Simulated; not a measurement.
**Cu(PH3)(vinyl) (C2H6CuP): inputs that go wrong**

2 inputs were typed for Cu(PH3)(vinyl) (C2H6CuP). Each is run as it stands; the log then has to tell whether the result can be used.

The runs use an electronic-structure code, Gaussian basis; the settings change from run to run.

**1. The geometry**

An earlier r2SCAN-D4/def2-SVP relaxation fixed the geometry.

10 atoms, charge 0, spin multiplicity 1.

Atoms are counted from 1 here; the program's logs count them from 0.

Bond lengths: Cu1–P2 2.184 Å, Cu1–C6 1.891 Å, P2–H3 1.423 Å, P2–H4 1.423 Å, P2–H5 1.423 Å, C6–C7 1.348 Å, C6–H8 1.105 Å, C7–H9 1.099 Å, C7–H10 1.102 Å. Angles: P2–Cu1–C6 179.9°, Cu1–P2–H3 120.3°, Cu1–P2–H4 119.8°, Cu1–P2–H5 120.2°, H3–P2–H4 97.0°, H3–P2–H5 97.0°, H4–P2–H5 97.0°, Cu1–C6–C7 124.9°, Cu1–C6–H8 120.8°, C7–C6–H8 114.3°, C6–C7–H9 122.6°, C6–C7–H10 122.9°, H9–C7–H10 114.5°.

**2. Attempt 1**

in.yaml reads:

```yaml
crystal:
  periodic: [false, false, false]
  atoms:
    - {symbol: Cu, position_ang: [-0.085236, -0.323335, 0.215738]}
    - {symbol: P, position_ang: [-0.084624, -0.309370, 2.399484]}
    - {symbol: H, position_ang: [1.121865, -0.073967, 3.116535]}
    - {symbol: H, position_ang: [-0.488254, -1.471545, 3.114157]}
    - {symbol: H, position_ang: [-0.892383, 0.621960, 3.110222]}
    - {symbol: C, position_ang: [-0.087031, -0.331318, -1.675697]}
    - {symbol: C, position_ang: [0.199055, 0.732884, -2.452456]}
    - {symbol: H, position_ang: [-0.334254, -1.250943, -2.236992]}
    - {symbol: H, position_ang: [0.463400, 1.715936, -2.037128]}
    - {symbol: H, position_ang: [0.187463, 0.689698, -3.553884]}
basis:
  gaussian: {orbitals: def2-TZVP}
total_charge: -1
magnetization: {spin_polarized: true, initial_magnetization: 1}
hamiltonian: {xc: {name: HF}}
correlation: {method: mp2, frozen_orbitals: {Cu: 9}}
scf: {lower_state_search: light}
output: {forces: true}
```

Launch:

```sh
dft run in.yaml --threads 4 --pin off --events-out ev --progress --plain --max-ram 3916MiB
```

The program printed:

```text
Functional definition: HF
  name "HF"
  cite "Fock, Z. Phys. 61, 126 (1930) doi:10.1007/BF01340294"
  parent pbe
  exchange = exact_x
  correlation = 0
Error: "frozen_orbitals" has no count for P
```

Wall time 0.05 s (4 threads of Arm Neoverse V1, shared host).

What is wrong: The program refused the input. Frozen orbitals are typed for one element alone, and the program wants a count for each. It also asks for charge -1 and multiplicity 2, another species or state than the molecule above. To mend it, leave frozen_orbitals out, or give every element a count that its core really has, and set charge and spin to those of the species named.

**3. Attempt 2**

in.yaml reads:

```yaml
crystal:
  periodic: [false, false, false]
  atoms:
    - {symbol: Cu, position_ang: [-0.085236, -0.323335, 0.215738]}
    - {symbol: P, position_ang: [-0.084624, -0.309370, 2.399484]}
    - {symbol: H, position_ang: [1.121865, -0.073967, 3.116535]}
    - {symbol: H, position_ang: [-0.488254, -1.471545, 3.114157]}
    - {symbol: H, position_ang: [-0.892383, 0.621960, 3.110222]}
    - {symbol: C, position_ang: [-0.087031, -0.331318, -1.675697]}
    - {symbol: C, position_ang: [0.199055, 0.732884, -2.452456]}
    - {symbol: H, position_ang: [-0.334254, -1.250943, -2.236992]}
    - {symbol: H, position_ang: [0.463400, 1.715936, -2.037128]}
    - {symbol: H, position_ang: [0.187463, 0.689698, -3.553884]}
basis:
  gaussian: {orbitals: def2-TZVP}
hamiltonian: {xc: {name: HF}, dispersion: d2}
scf: {omitted_lower_state_checks: [starts]}
output: {forces: true}
```

The command is unchanged.

The program printed:

```text
Error: YAML parse error: error: line 16 column 43: hamiltonian.dispersion: `d2` is not `none`, `rvv10`, `d3bj`, `d3bjatm`, `d4` or a map `{method: …, s8: …, a1: …, a2_bohr: …}` (numbers without units, a2 in bohr) or `{method: …, functional: …}`
  --> <input>:16:43
   |
14 | basis:
15 |   gaussian: {orbitals: def2-TZVP}
16 | hamiltonian: {xc: {name: HF}, dispersion: d2}
   |                                           ^ hamiltonian.dispersion: `d2` is not `none`, `rvv10`, `d3bj`, `d3bjatm`, `d4` or a map `{method: …, s8: …, a1: …, a2_bohr: …}` (numbers without units, a2 in bohr) or `{method: …, functional: …}`
17 | scf: {omitted_lower_state_checks: [starts]}
18 | output: {forces: true}
   |
```

Wall time 0.05 s (4 threads of Arm Neoverse V1, shared host).

Diagnosis: Refused before any calculation. d2 isn't among the dispersion terms that the program offers. To mend it, name d3bj, d3bjatm, d4 or rvv10, or leave the key out.

**4. How the tries ended**

```tsv
attempt	level	ended	cause	time
1	MP2/def2-TZVP	refused	frozen orbitals are typed for one element alone, and the program wants a count for each	0.05 s
2	HF/def2-TZVP	refused	d2 isn't among the dispersion terms that the program offers	0.05 s
```

2 refused. A refusal costs next to no computing time.
